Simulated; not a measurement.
# ScCuO2: stress in a strained cell

Aim: deform ScCuO2 (equal xx and yy strain of -2 %) and compute stress, forces and field gradients with LAPW, PAW and all-electron datasets made for the crystal.

Computed with an electronic-structure code (DFT PBEsol, scalar-relativistic, unless a step's input says otherwise).

### 1 The starting structure

It takes space group R-3m (No. 166, trigonal). The conventional cell has a = 3.215 Å, b = 3.215 Å, c = 17.089 Å, α = 90.00°, β = 90.00°, γ = 120.00°. Around Sc (site symmetry -3m) lie 6 O at 2.13 Å. Cu (site symmetry -3m) is surrounded by 2 O at 1.80 Å. Around O (site symmetry 3m) lie 1 Cu at 1.80 Å and 3 Sc at 2.13 Å.

Structure file:

```
CELL_PARAMETERS angstrom
1.60775 0.92823 5.69633
-1.60775 0.92823 5.69633
0.00000 -1.85647 5.69633
ATOMIC_POSITIONS crystal
Sc 0.50000 0.50000 0.50000
Cu 0.00000 0.00000 0.00000
O 0.10520 0.10520 0.10520
O 0.89480 0.89480 0.89480
```

Atoms are numbered in the order of the input: Sc1, Cu2, O3, O4.

### 2 After the deformation

Space group R-3m before, R-3m after.

### 3 All-electron LAPW

File input.yaml:

```yaml
crystal:
  lattice:
    - [1.5755940058, 0.9096696234, 5.69633]
    - [-1.5755940058, 0.9096696234, 5.69633]
    - [0.0, -1.8193392467, 5.69633]
  atoms:
    - { symbol: Sc, position: [0.5, 0.5, 0.5] }
    - { symbol: Cu, position: [0.0, 0.0, 0.0] }
    - { symbol: O, position: [0.1052, 0.1052, 0.1052] }
    - { symbol: O, position: [0.8948, 0.8948, 0.8948] }
kpoints:
  mp_grid: { grid: [12, 12, 12] }
  band_path:
    path:
      - [0.0, 0.0, 0.0]
      - [0.5, 0.5, 0.5]
      - [0.816331888, 0.183668112, 0.5]
      - [0.5, -0.183668112, 0.183668112]
      - [0.5, 0.0, 0.0]
      - [0.0, 0.0, 0.0]
      - [0.341834056, -0.341834056, 0.0]
      - [0.658165944, 0.0, 0.341834056]
      - [0.5, 0.0, 0.5]
    npoints: 5
scf:
  occupations: { method: fermi_dirac, width: 0.05 }
hamiltonian:
  xc: pbesol
  pseudopotentials: { kind: all_electron, lapw: { basis_error: 0.001 } }
output:
  forces: true
  stress: true
  eigenvalues: true
```

Launch:

```sh
dft run input.yaml --threads 1 --pin off --max-ram 4096MiB --backend cpu --events-out ev --progress --plain --runs-dir out
```

The log of the run, shortened:

```text
LAPW: plane waves up to 11.709 Å⁻¹, error target 1.0e-3 eV per atom; small_component_spin mean_spin; O in spheres of 0.801 Å, 8 of its electrons in bands, Dirac shells []; Sc in spheres of 0.996 Å, 19 of its electrons in bands, Dirac shells []; Cu in spheres of 0.996 Å, 19 of its [...]
Pseudopotentials: kind: all_electron
Pseudopotential: Sc, LAPW, valence charge 19, Koelling and Harmon's equation, gaussian nucleus
Pseudopotential: Cu, LAPW, valence charge 19, Koelling and Harmon's equation, gaussian nucleus
Pseudopotential: O, LAPW, valence charge 8, Koelling and Harmon's equation, gaussian nucleus
Functional definition: PBEsol
[...]
Crystal: 4 atoms, lattice volume = 48.986 Å³
Basis set: ecut = 522.3618568513451 eV, 1311 PW (Γ), FFT grids on a1−a3, a2−a3, a3, exchange–correlation at level 2
Bands: 33, of which v1, the nominal top of the filled ones, is band 27 counted from 1 (26 counted from 0)
Symmetry: 12 space group operations
Space group: R-3m (ITA 166), of the structure as read, at distance tolerance 3.7e-5 Å
k-points: 189 of 1728
[...]
SCF iter   1: F=—  HF=-69863.296179 eV  |F-HF|=—  |Δ(HF+E_count)|=         —  Δρ=1.89e-1  dr2=3.55e1  ethr=6.58e-2  ⟨swp⟩=2.0  Hψ=38331  notcnv=0
[...]
the basis was enlarged: its passes take 4.6 MiB over the memory plan, 1 of 1 planned eigensolver slots
[...]
SCF iter  11: F=-69857.122434 eV  HF=-69857.122434 eV  |F-HF|=3.64e-8  |Δ(HF+E_count)|=   3.13e-7  Δρ=6.91e-6  dr2=4.23e-8  ethr=7.57e-10  ⟨swp⟩=3.0  Hψ=18814  notcnv=0
[...]
NSCF: frozen V_eff on 41 k-points
SCF converged after 11 iterations
Free energy (F): -69857.122434 eV
[...]
E sigma→0 (E₀):  -69857.122434 eV
Fermi energy:    11.192158 eV
[...]
--- Forces (eV/Å), atoms counted from 1 ---
  atom   1  Sc    -0.00000000     0.00000000     0.00000000
  atom   2  Cu     0.00000000    -0.00000000     0.00000000
  atom   3  O      0.00000000     0.00000000     0.49820937
  atom   4  O      0.00000000    -0.00000000    -0.49820937
[...]
--- Stress (GPa, compression-positive) ---
        2.914625       0.000000       0.000000
        0.000000       2.914625      -0.000000
        0.000000      -0.000000       1.457686
  P = ⅓ Tr σ = 2.4290 GPa (24.290 kbar)
--- Band table (eV; the first three rows and the last of 189) ---
[...]
```

Wall time 4.3 min (1 thread of Intel Xeon Platinum 8259CL at 2.50GHz (Skylake/Cascade Lake), shared host); peak memory 1.8 GiB.

Result: pressure 2.43 GPa; gap 2.05 eV, direct at L; largest force 0.498 eV/Å.

### 4 Frozen-core PAW

File input.yaml:

```yaml
crystal:
  lattice:
    - [1.5755940058, 0.9096696234, 5.69633]
    - [-1.5755940058, 0.9096696234, 5.69633]
    - [0.0, -1.8193392467, 5.69633]
  atoms:
    - { symbol: Sc, position: [0.5, 0.5, 0.5] }
    - { symbol: Cu, position: [0.0, 0.0, 0.0] }
    - { symbol: O, position: [0.1052, 0.1052, 0.1052] }
    - { symbol: O, position: [0.8948, 0.8948, 0.8948] }
kpoints:
  mp_grid: { grid: [12, 12, 12] }
scf:
  occupations: { method: fermi_dirac, width: 0.05 }
hamiltonian:
  xc: pbesol
  pseudopotentials: { kind: paw }
output:
  forces: true
  stress: true
  eigenvalues: true
  efg: { contact_densities: true }
  write_density: true
  write_potential: true
  elf: true
  volumetric_format: npy
```

Launch:

```sh
dft run input.yaml --threads 1 --pin off --max-ram 4096MiB --backend cpu --events-out ev --progress --plain --runs-dir out
```

The log of the run:

```text
basis.fft_grid_basis auto: the FFT boxes are laid along the combinations [[1, -1, 0], [0, 1, 0], [0, -1, 1]] of the cell's own vectors, 3.151, 5.980 and 3.151 Å long. The dense box has 24×40×24 points. Along the cell's own vectors, as sized, it would have 40×40×40, 2.78 times as many. Of the 12 symmetry operations that the crystal satisfies within crystal.symmetry.tolerance (time reversal apart; of a slab, those that keep its plane) the dense box along the cell's own vectors carries 12, and the one as laid loses 8 of those. basis.fft_grid_basis: typed keeps the cell's own vectors: state it where this run's energies or levels are differenced outside the engine with another run's, or held beside a run that keeps those vectors. Those combinations have planes normal to reciprocal vector 3, as the cell's own vectors have. Each planar average written beside output.write_density, output.write_potential has a row for each plane of the box: 24. The volumetric files lie along those combinations, not along the cell's own vectors: a cube or XSF file states them, and fields.json those of NumPy files.
Engine: dft
Pseudopotentials: kind: paw
Pseudopotential: Sc, paw, valence charge 11, recommended cutoff 420 eV (normal)
Pseudopotential: Cu, paw, valence charge 19, recommended cutoff 420 eV (normal)
Pseudopotential: O, paw, valence charge 6, recommended cutoff 420 eV (normal)
[... 1 set-up line as earlier in the session ...]
  exchange = pbesol_x
  correlation = pbesol_c
Crystal: 4 atoms, lattice volume = 48.986 Å³
Basis set: ecut = 420 eV, 961 PW (Γ), FFT grids on a1−a2, a2, −a2+a3, exchange–correlation on 48×80×48 points (8 copies of the dense FFT grid, shifted against one another)
Bands: 26, of which v1, the nominal top of the filled ones, is band 21 counted from 1 (20 counted from 0)
[... 2 set-up lines as earlier in the session ...]
k-points: 189 of 1728
Non-local potential: Sc, projectors of the file, l = 0: 3, l = 1: 2, l = 2: 3, l = 3: 1
Non-local potential: Cu, projectors of the file, l = 0: 3, l = 1: 2, l = 2: 3, l = 3: 1
Non-local potential: O, projectors of the file, l = 0: 2, l = 1: 2, l = 2: 1
PAW form: soft (Blöchl's): semilocal exchange-correlation on the pseudo side does not see the compensation charge
PAW frozen core: Sc, regenerated for the run's functional, and the local potential with it (the file was generated under x = pbe(κ = 0.804, μ = 0.2195149727645171), c = pbe(β = 0.06672455060314922))
PAW frozen core: Cu, regenerated for the run's functional, and the local potential with it (the file was generated under x = pbe(κ = 0.804, μ = 0.2195149727645171), c = pbe(β = 0.06672455060314922))
PAW frozen core: O, regenerated for the run's functional, and the local potential with it (the file was generated under x = pbe(κ = 0.804, μ = 0.2195149727645171), c = pbe(β = 0.06672455060314922))
PAW one-centre angular grid: Sc, 590 points (default); XC on 64 Gauss nodes
PAW one-centre angular grid: Cu, 590 points (default); XC on 64 Gauss nodes
PAW one-centre angular grid: O, 110 points (default); XC on 64 Gauss nodes
Initial density: superposition of atomic densities (neutral atoms: chi_scale 0, normalization atom), corrected by the library's trained network
Initial wavefunctions: pseudopotential atomic-orbital guess
Functional: x = pbesol(κ = 0.804, μ = 0.12345679012345678), c = pbesol(β = 0.046)
SCF iter   1: F=—  HF=-9826.366345 eV  |F-HF|=—  |Δ(HF+E_count)|=         —  Δρ=1.78e-2  dr2=1.18e-1  ethr=1.77e-3  ⟨swp⟩=4.6  Hψ=17401  notcnv=0
preconditioner: auto → none  [insulator: Δε(μ)=1.932 eV  Ē_g=13.479 eV  σ=0.050 eV  W_gap=1.00  n_scr=16 (ndim 8)  ℏωp=30.0 eV  f_vac=0.011  D(μ)=0.00/eV (n_scr^D=0)  ε∞_Penn≈6.0]
SCF iter   2: F=—  HF=-9826.367048 eV  |F-HF|=—  |Δ(HF+E_count)|=   7.02e-4  Δρ=1.84e-2  dr2=1.27e-1  ethr=2.81e-4  ⟨swp⟩=2.0  Hψ=9670  notcnv=0  defer=158
SCF iter   3: F=—  HF=-9826.339177 eV  |F-HF|=—  |Δ(HF+E_count)|=   2.79e-2  Δρ=4.33e-3  dr2=6.23e-3  ethr=2.81e-4  ⟨swp⟩=2.1  Hψ=7566  notcnv=0  defer=158
SCF iter   4: F=—  HF=-9826.338184 eV  |F-HF|=—  |Δ(HF+E_count)|=   9.93e-4  Δρ=1.17e-3  dr2=4.16e-4  ethr=1.48e-5  ⟨swp⟩=2.0  Hψ=7238  notcnv=0  defer=158
SCF iter   5: F=—  HF=-9826.338150 eV  |F-HF|=—  |Δ(HF+E_count)|=   3.41e-5  Δρ=3.62e-4  dr2=3.90e-5  ethr=9.89e-7  ⟨swp⟩=2.0  Hψ=7399  notcnv=0  defer=158
SCF iter   6: F=—  HF=-9826.338086 eV  |F-HF|=—  |Δ(HF+E_count)|=   6.37e-5  Δρ=4.75e-5  dr2=6.02e-7  ethr=9.28e-8  ⟨swp⟩=2.0  Hψ=5714  notcnv=0  defer=158
SCF iter   7: F=-9826.338086 eV  HF=-9826.338086 eV  |F-HF|=6.21e-9  |Δ(HF+E_count)|=   1.10e-7  Δρ=8.83e-6  dr2=2.59e-8  ethr=2.38e-10  ⟨swp⟩=10.7  Hψ=33809  notcnv=0
SCF 1 converged in 7 iterations: F = -9826.338086 eV  dr2 = 2.59e-8
SCF converged after 7 iterations
Free energy (F): -9826.338086 eV
Harris-Foulkes:  -9826.338086 eV  (|F-HF|=6.21e-9)
Internal energy: -9826.338086 eV  (E = F + TS)
E sigma→0 (E₀):  -9826.338086 eV
Fermi energy:    11.046556 eV
--- Per-component energies (eV) ---
  E_band       = -610.220242
  E_kinetic    = 914.545519
  E_local      = -6504.994927  (includes V_loc(G=0)·N_el)
  E_nonlocal   = 573.048799
  E_hartree    = 2739.950556
  E_xc         = -338.938294
  E_vxc        = -432.126476  (∫ρ·V_xc dr)
  E_paw        = -2865.310755  (= ΣΔE_a)
  E_vpaw       = -640.590607  (= ΣTr[D̂ρ^β])
  E_aug_tail   = 0.005188  (compensation charges beyond the density's cutoff)
  E_ewald      = -4345.049976
  E_core_change = 0.405803  (= ΣΔE_core)
  E_smearing   = -0.000000  (= −TS)
  E_closure    = 0.000000  (closes the sum)
  Σ components = -9826.338086   (vs F -9826.338086, Δ=0.00e0)
--- Forces (eV/Å), atoms counted from 1 ---
  atom   1  Sc     0.00000000     0.00000000    -0.00000000
  atom   2  Cu     0.00000000     0.00000000    -0.00000000
  atom   3  O     -0.00000000     0.00000000     0.49323094
  atom   4  O      0.00000000    -0.00000000    -0.49323094
  max |Σ_I F_I| component: 5.55e-17 eV/Å
--- Stress (GPa, compression-positive) ---
        2.906293       0.000000       0.000000
        0.000000       2.906293      -0.000000
        0.000000      -0.000000       1.372032
  P = ⅓ Tr σ = 2.3949 GPa (23.949 kbar)
--- PAW observables at the nuclei: V_zz in 10²¹ V/m², potentials from the cell's mean, atoms counted from 1 ---
  atom   1  Sc V_zz =    +2.823557   η = 0.0000   by run symmetry: allowed
            electrostatic potential = -2369.986116 V   contact ρ = 48428.155003 e/Å³
  atom   2  Cu V_zz =    -6.226220   η = 0.0000   by run symmetry: allowed
            electrostatic potential = -3756.381528 V   contact ρ = 147253.352931 e/Å³
  atom   3  O  V_zz =    +4.418517   η = 0.0000   by run symmetry: allowed
            electrostatic potential = -623.813122 V   contact ρ = 2142.462284 e/Å³
  atom   4  O  V_zz =    +4.418517   η = 0.0000   by run symmetry: allowed
            electrostatic potential = -623.813122 V   contact ρ = 2142.462284 e/Å³
--- Band table (eV; the first three rows and the last of 189) ---
  k-point 0: bands = ["-101.0385", "-58.7996", "-58.4738", "-58.4738", "-38.4926", "-17.4250", "-17.0065", "-17.0065", "-8.8546", "-7.5022", "2.9840", "5.4122", "5.4122", "6.5756", "6.8949", "7.7356", "7.7356", "8.5784", "8.5784", "8.9890", "8.9890", "12.4490", "13.3710", "13.3710", "14.3139", "16.5109"]
  k-point 1: bands = ["-101.0385", "-58.7996", "-58.4742", "-58.4739", "-38.4871", "-17.4107", "-17.0622", "-17.0154", "-8.7774", "-7.5370", "3.0736", "5.2476", "5.4525", "6.7143", "6.8117", "7.6335", "7.6832", "8.5665", "8.6131", "9.0033", "9.0183", "12.5522", "13.3328", "13.4782", "14.3231", "16.1180"]
  k-point 2: bands = ["-101.0385", "-58.7995", "-58.4752", "-58.4742", "-38.4721", "-17.3727", "-17.2086", "-17.0395", "-8.5711", "-7.6301", "3.3227", "4.9755", "5.5624", "6.3975", "6.9149", "7.3827", "7.7424", "8.5491", "8.7013", "9.0601", "9.0953", "12.8168", "13.2308", "13.7537", "14.3328", "15.8047"]
  k-point 188: bands = ["-101.0385", "-58.7997", "-58.4738", "-58.4738", "-38.4925", "-17.4285", "-17.0065", "-17.0065", "-8.6453", "-7.7709", "4.3034", "4.7540", "5.6817", "5.6817", "6.9265", "6.9265", "6.9664", "8.5829", "8.5829", "9.6868", "9.6868", "13.3353", "13.3353", "13.8476", "14.1321", "15.8147"]
```

It took 25 s on 1 thread of Intel Xeon Platinum 8259CL at 2.50GHz (Skylake/Cascade Lake), shared host; peak memory 0.59 GiB.

Read from it: pressure 2.39 GPa; gap on the k mesh 2.06 eV; largest force 0.493 eV/Å; Vzz Sc1 2.82 (η = 0.00), Cu2 -6.23 (η = 0.00), O3 4.42 (η = 0.00) (10²¹ V/m²).

The fields are shown in the conventional cell of this run's space group, carried over from its grid by interpolation.

Density in a lattice plane of the grid's cell (edges 3.15 and 17.09 Å, at 0.000 of the third edge), which holds Sc and Cu and O.

Ten even steps from '0' (0.04 e/Å³) to '9' (70.06 e/Å³):
```
000000
100000
000000
000000
000000
000000
000000
000000
000000
100000
000000
000000
000000
000000
000000
000000
000000
100000
000000
910001
```
Columns run along the first of these edges and rows up along the second, over one cell in 6 and 20 even steps from the bottom left corner. Atoms in the plane (fractional): Sc at (1.00, 0.50), Cu at (0.00, 0.00), O at (0.00, 0.11), O at (0.00, 0.89).

ELF in the same plane.

Ten even steps from '0' (0.00) to '9' (0.93):
```
221012
385058
850205
001210
004640
011111
111211
002320
513731
071017
513731
002320
111211
011111
004640
001210
850205
385058
221012
931113
```
Columns run along the first of these edges and rows up along the second, over one cell in 6 and 20 even steps from the bottom left corner. Atoms in the plane (fractional): Sc at (1.00, 0.50), Cu at (0.00, 0.00), O at (0.00, 0.11), O at (0.00, 0.89).

Both are smooth fields of the valence electrons: close to the nuclei they are not physical.

Maxima of ELF outside the ion cores: 0.84 in the shell around O, 0.6 Å from O; 0.84 beside O, off the lines to its neighbours, 0.6 Å from O.

(Continued in part 2 of 2.)
